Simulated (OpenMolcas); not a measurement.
# Er³⁺ among point charges: CASSCF levels and susceptibility, part 2 of 2

How does a field of 8 point charges split the states of Er³⁺, and what χT follows?

OpenMolcas 26.06; ANO-RCC-VDZP, DKH2, active space 11 electrons in 7 orbitals (4f), orbitals: highest spin of each parity. Surroundings: 8 point charges of -1 e arranged as a cube (Oh), 2.21 Å from the ion.

**5. RASSI: spin-orbit coupling between the states**

The input, a.inp:

```
&RASSI
NrOfJobIphs=2 30 73
1 2 3 4 5 6 7 8 9 10 11 12 13 14 15 16 17 18 19 20 21 22 23 24 25 26 27
28 29 30
1 2 3 4 5 6 7 8 9 10 11 12 13 14 15 16 17 18 19 20 21 22 23 24 25 26 27
28 29 30 31 32 33 34 35 36 37 38 39 40 41 42 43 44 45 46 47 48 49 50 51
52 53 54 55 56 57 58 59 60 61 62 63 64 65 66 67 68 69 70 71 72 73
IphNames
JOB001
JOB002
EJob
SpinOrbit
DIPRint=1.0
SOCoupling=1000.0
Subsets=2
Property=9
'ANGMOM' 1 'ANGMOM' 2 'ANGMOM' 3 'MLTPL  1' 1 'MLTPL  1' 2 'MLTPL  1' 3
'AMFI' 1 'AMFI' 2 'AMFI' 3
SOProperty=3
'ANGMOM' 1 'ANGMOM' 2 'ANGMOM' 3
```

Log:

```text
SPIN-FREE ENERGIES:
  (Shifted by EMIN (a.u.) =     -13078.6946638530)

 SF State       Relative EMIN(au)   Rel lowest level(eV)    D:o, cm**(-1)      L_eff

     1             0.0000000000        0.0000000000              0.0000         6.0
     2             0.0000000000        0.0000000000              0.0000         6.0
     3             0.0000122223        0.0003325848              2.6825         6.0
     4             0.0000122223        0.0003325848              2.6825         6.0
     5             0.0000122223        0.0003325848              2.6825         6.0
     6             0.0008901884        0.0242232599            195.3738         6.0
     7             0.0009074693        0.0246934984            199.1665         6.0
     8             0.0009074693        0.0246934984            199.1665         6.0
     9             0.0009074693        0.0246934984            199.1665         6.0
    10             0.0010032158        0.0272988920            220.1804         6.0
    11             0.0010032158        0.0272988920            220.1804         6.0
    12             0.0010032158        0.0272988920            220.1804         6.0
    13             0.0011485636        0.0312540081            252.0806         6.0
    31             0.0817891791        2.2255969423          17950.6499         5.0
    32             0.0817891791        2.2255969423          17950.6499         5.0
    33             0.0817891791        2.2255969423          17950.6499         5.0
    34             0.0817962597        2.2257896168          17952.2039         5.0
    35             0.0817962597        2.2257896168          17952.2039         5.0
    36             0.0818963119        2.2285121754          17974.1629         5.0
    37             0.0818963119        2.2285121754          17974.1629         5.0
    38             0.0818963119        2.2285121754          17974.1629         5.0
    39             0.0819209781        2.2291833771          17979.5765         5.0
    40             0.0819209781        2.2291833771          17979.5765         5.0
    41             0.0819209781        2.2291833771          17979.5765         5.0
    14             0.0829708769        2.2577525791          18210.0026         3.0
    15             0.0829708769        2.2577525791          18210.0026         3.0
    16             0.0829708769        2.2577525791          18210.0026         3.0
    17             0.0832844414        2.2662851021          18278.8221         0.0
    18             0.0833241366        2.2673652650          18287.5342         3.0
    19             0.0833241366        2.2673652650          18287.5342         3.0
    20             0.0833241366        2.2673652650          18287.5342         3.0
    21             0.0842984877        2.2938787090          18501.3795         3.0
    42             0.1085703444        2.9543495751          23828.4363         4.0
    43             0.1085703444        2.9543495751          23828.4363         4.0
    44             0.1085703444        2.9543495751          23828.4363         4.0
    45             0.1087984894        2.9605577191          23878.5084         4.0
    46             0.1087984894        2.9605577191          23878.5084         4.0
    47             0.1089141614        2.9637053130          23903.8954         4.0
    48             0.1089141614        2.9637053130          23903.8954         4.0
    49             0.1089141614        2.9637053130          23903.8954         4.0
Eigenvalues of complex Hamiltonian:
   -----------------------------------
  (Shifted by EMIN (a.u.) =     -13078.6946638530)

 SO State       Relative EMIN(au)   Rel lowest level(eV)    D:o, cm**(-1)     J-value

     1            -0.0369410062        0.0000000000              0.0000         6.0
     2            -0.0369410062        0.0000000000              0.0000         6.0
     3            -0.0368552665        0.0023330980             18.8177         5.8
     4            -0.0368552665        0.0023330979             18.8177         6.4
     5            -0.0368552665        0.0023330980             18.8177         5.7
     6            -0.0368552665        0.0023330979             18.8177         6.3
     7            -0.0367492033        0.0052192250             42.0959         6.0
     8            -0.0367492033        0.0052192250             42.0959         6.0
     9            -0.0361249997        0.0222046685            179.0927         6.1
    10            -0.0361249997        0.0222046685            179.0927         6.0
    11            -0.0361249997        0.0222046684            179.0927         6.0
    12            -0.0361249997        0.0222046684            179.0927         6.0
    13            -0.0360253715        0.0249156915            200.9586         6.0
    14            -0.0360253715        0.0249156915            200.9586         6.0
    15            -0.0360253715        0.0249156916            200.9586         6.1
    16            -0.0360253715        0.0249156916            200.9586         6.1
    17            -0.0064711864        0.8291260371           6687.3525         4.7
    18            -0.0064711864        0.8291260369           6687.3525         5.7
    19            -0.0064711864        0.8291260369           6687.3525         5.7
    20            -0.0064711864        0.8291260371           6687.3525         4.7
    21            -0.0063835892        0.8315096772           6706.5778         5.2
    22            -0.0063835892        0.8315096772           6706.5778         5.2
    23            -0.0060445643        0.8407350157           6780.9852         5.2
    24            -0.0060445643        0.8407350157           6780.9852         5.2
    25            -0.0059230760        0.8440408788           6807.6488         5.2
    26            -0.0059230760        0.8440408788           6807.6488         5.3
    27            -0.0059230760        0.8440408788           6807.6488         5.2
    28            -0.0059230760        0.8440408788           6807.6488         5.3
    29            -0.0058294019        0.8465898817           6828.2079         5.2
    30            -0.0058294019        0.8465898817           6828.2079         5.2
    31             0.0121942479        1.3370383788          10783.9418         4.8
    32             0.0121942479        1.3370383788          10783.9418         4.8
    33             0.0121942479        1.3370383789          10783.9418         4.0
    34             0.0121942479        1.3370383789          10783.9418         4.0
    35             0.0123720169        1.3418757198          10822.9576         4.4
    36             0.0123720169        1.3418757198          10822.9576         4.4
    37             0.0125326723        1.3462473759          10858.2174         4.6
    38             0.0125326723        1.3462473759          10858.2174         4.6
    39             0.0125326723        1.3462473761          10858.2174         4.2
    40             0.0125326723        1.3462473761          10858.2174         4.2
    41             0.0126012058        1.3481122661          10873.2587         4.4
Weights of the five most important spin-orbit-free states for each spin-orbit state.

 SO State  Total energy (au)           Spin-free states, spin, and weights
 -------------------------------------------------------------------------------------------------------
    1        -0.036941       1 1.5  0.2495    2 1.5  0.2495    3 1.5  0.1134    4 1.5  0.1134    5 1.5  0.1134
    2        -0.036941       1 1.5  0.2495    2 1.5  0.2495    3 1.5  0.1134    4 1.5  0.1134    5 1.5  0.1134
    3        -0.036855       4 1.5  0.2196    5 1.5  0.2065    1 1.5  0.1576    2 1.5  0.1576    6 1.5  0.1053
    4        -0.036855       3 1.5  0.2751    2 1.5  0.1576    1 1.5  0.1576    6 1.5  0.1053    5 1.5  0.0997
    5        -0.036855       4 1.5  0.2262    5 1.5  0.1973    2 1.5  0.1576    1 1.5  0.1576    6 1.5  0.1053
    6        -0.036855       3 1.5  0.2772    2 1.5  0.1576    1 1.5  0.1576    6 1.5  0.1053    5 1.5  0.0913
    7        -0.036749       4 1.5  0.1962    5 1.5  0.1962    3 1.5  0.1962    9 1.5  0.0653    7 1.5  0.0653
    8        -0.036749       4 1.5  0.1962    5 1.5  0.1962    3 1.5  0.1962    9 1.5  0.0653    7 1.5  0.0653
    9        -0.036125       6 1.5  0.1823    7 1.5  0.1686    9 1.5  0.1658    8 1.5  0.1469   10 1.5  0.1439
   10        -0.036125       7 1.5  0.1834    6 1.5  0.1823    8 1.5  0.1549   10 1.5  0.1471    9 1.5  0.1429
   11        -0.036125       6 1.5  0.1823    9 1.5  0.1779    8 1.5  0.1659   11 1.5  0.1419    7 1.5  0.1374
   12        -0.036125       6 1.5  0.1823    8 1.5  0.1740    9 1.5  0.1550    7 1.5  0.1522   11 1.5  0.1434
```

Time for these steps: 28 s (1 thread of Arm Neoverse V1, shared host).

States without spin-orbit coupling:

| state | degeneracy | E (cm-1) | free-ion L (%) |
| --- | --- | --- | --- |
| 4E | 2 | 0 | I (100) |
| 4T2 | 3 | 3 | I (100) |
| 4A2 | 1 | 195 | I (100) |
| 4T2 | 3 | 199 | I (100) |
| 4T1 | 3 | 220 | I (100) |
| 4A1 | 1 | 252 | I (100) |
| 2T1 | 3 | 17951 | H (100) |
| 2E | 2 | 17952 | H (100) |
| 2T1 | 3 | 17974 | H (100) |
| 2T2 | 3 | 17980 | H (100) |
| 4T1 | 3 | 18210 | F (100) |
| 4A1 | 1 | 18279 | S (100) |
| 4T2 | 3 | 18288 | F (100) |
| 4A2 | 1 | 18501 | F (100) |
| 2T2 | 3 | 23828 | G (100) |
| 2E | 2 | 23879 | G (100) |
| 2T1 | 3 | 23904 | G (100) |
| 2A1 | 1 | 23934 | G (100) |
| 2T1 | 3 | 26927 | K (100) |
| 2T2 | 3 | 26948 | K (100) |
| 2A2 | 1 | 27062 | K (100) |
| 2T2 | 3 | 27119 | K (100) |
| 2E | 2 | 27145 | K (100) |
| 2T1 | 3 | 27179 | K (100) |

With spin-orbit coupling:

| E (cm-1) | Degeneracy | Label | 2S+1 | J | abs mJ (%) | g |
| --- | --- | --- | --- | --- | --- | --- |
| 0.0 | 2 | Γ6 | 4 | 7.50 | 1/2 (52) | 5.99 5.99 5.99 |
| 18.8 | 4 | Γ8 | 4 | 7.50 | 3/2 (31) |  |
| 42.1 | 2 | Γ7 | 4 | 7.50 | 13/2 (40) | 6.79 6.79 6.79 |
| 179.1 | 4 | Γ8 | 4 | 7.50 | 7/2 (37) |  |
| 201.0 | 4 | Γ8 | 4 | 7.50 | 9/2 (39) |  |
| 6687 | 4 | Γ8 | 4 | 6.50 | 1/2 (43) |  |
| 6707 | 2 | Γ7 | 4 | 6.50 | 3/2 (59) | 0.76 0.76 0.76 |
| 6781 | 2 | Γ7 | 4 | 6.50 | 5/2 (63) | 1.47 1.47 1.47 |
| 6808 | 4 | Γ8 | 4 | 6.50 | 7/2 (38) |  |
| 6828 | 2 | Γ6 | 4 | 6.50 | 9/2 (69) | 5.52 5.52 5.52 |
| 10784 | 4 | Γ8 | 4 | 5.50 | 1/2 (42) |  |
| 10823 | 2 | Γ7 | 4 | 5.50 | 3/2 (46) | 3.58 3.58 3.58 |
| 10858 | 4 | Γ8 | 4 | 5.50 | 9/2 (38) |  |
| 10873 | 2 | Γ6 | 4 | 5.50 | 7/2 (73) | 3.58 3.58 3.58 |
| 13469 | 2 | Γ6 | 4 | 4.50 | 1/2 (58) | 2.90 2.90 2.90 |
| 13581 | 4 | Γ8 | 4 | 4.50 | 3/2 (50) |  |
| 13630 | 4 | Γ8 | 4 | 4.50 | 5/2 (50) |  |
| 19046 | 2 | Γ6 | 4 | 4.50 | 1/2 (58) | 4.45 4.45 4.45 |
| 19062 | 4 | Γ8 | 4 | 4.50 | 3/2 (36) |  |
| 19130 | 4 | Γ8 | 4 | 4.50 | 7/2 (46) |  |
| 22865 | 2 | Γ6 | 2 | 5.50 | 7/2 (73) | 4.03 4.03 4.03 |
| 22871 | 4 | Γ8 | 2 | 5.50 | 9/2 (42) |  |
| 22913 | 4 | Γ8 | 2 | 5.47 | 1/2 (44) |  |
| 22923 | 2 | Γ7 | 2 | 5.50 | 3/2 (46) | 4.03 4.03 4.03 |

The table of states holds 24 of 43 computed; the rest, higher up, is left out. Principal g values are given for doublets only; a zero marks a field direction without first-order Zeeman splitting.

Powder χT (cm³ K/mol): 4.52 at 2 K, 6.22 at 5 K, 8.36 at 10 K, 9.92 at 20 K, 10.69 at 50 K, 11.06 at 100 K, 11.23 at 150 K, 11.31 at 200 K, 11.35 at 250 K, 11.38 at 300 K.

Stevens parameters of the J = 15/2 multiplet, 201 cm⁻¹ wide (cm⁻¹): B40 = -5.444e-03, B44 = -2.722e-02, B60 = 1.650e-05, B64 = -3.466e-04.

**6. Summary of results**

The summary covers parts 1 to 2.

```
                                            quantity                            value
                                              method                           CASSCF
                              spin-free ground state   4E, 2-fold in its orbital part
first state of the same spin within the active space                 4T2 at 2.68 cm⁻¹
                                        lowest level  2-fold Γ6, g = 5.99, 5.99, 5.99
                                          next level                        18.8 cm⁻¹
                                         χT at 300 K                  11.38 cm³ K/mol
                           effective moment at 300 K                          9.54 μB
```

What this shows: The spin-free ground state (4E) comes to 100 % from free-ion I terms and keeps the highest spin of the shell. The doublets rest on orbitals optimised for another spin in at least one step, which raises them against the optimised states. Not all states of the active space went into the spin-orbit step. High states of lower spin are left out of the spin-orbit mixing, and CASSCF puts spin-flip levels too high. This is an electrostatic model: the charges have no orbitals.
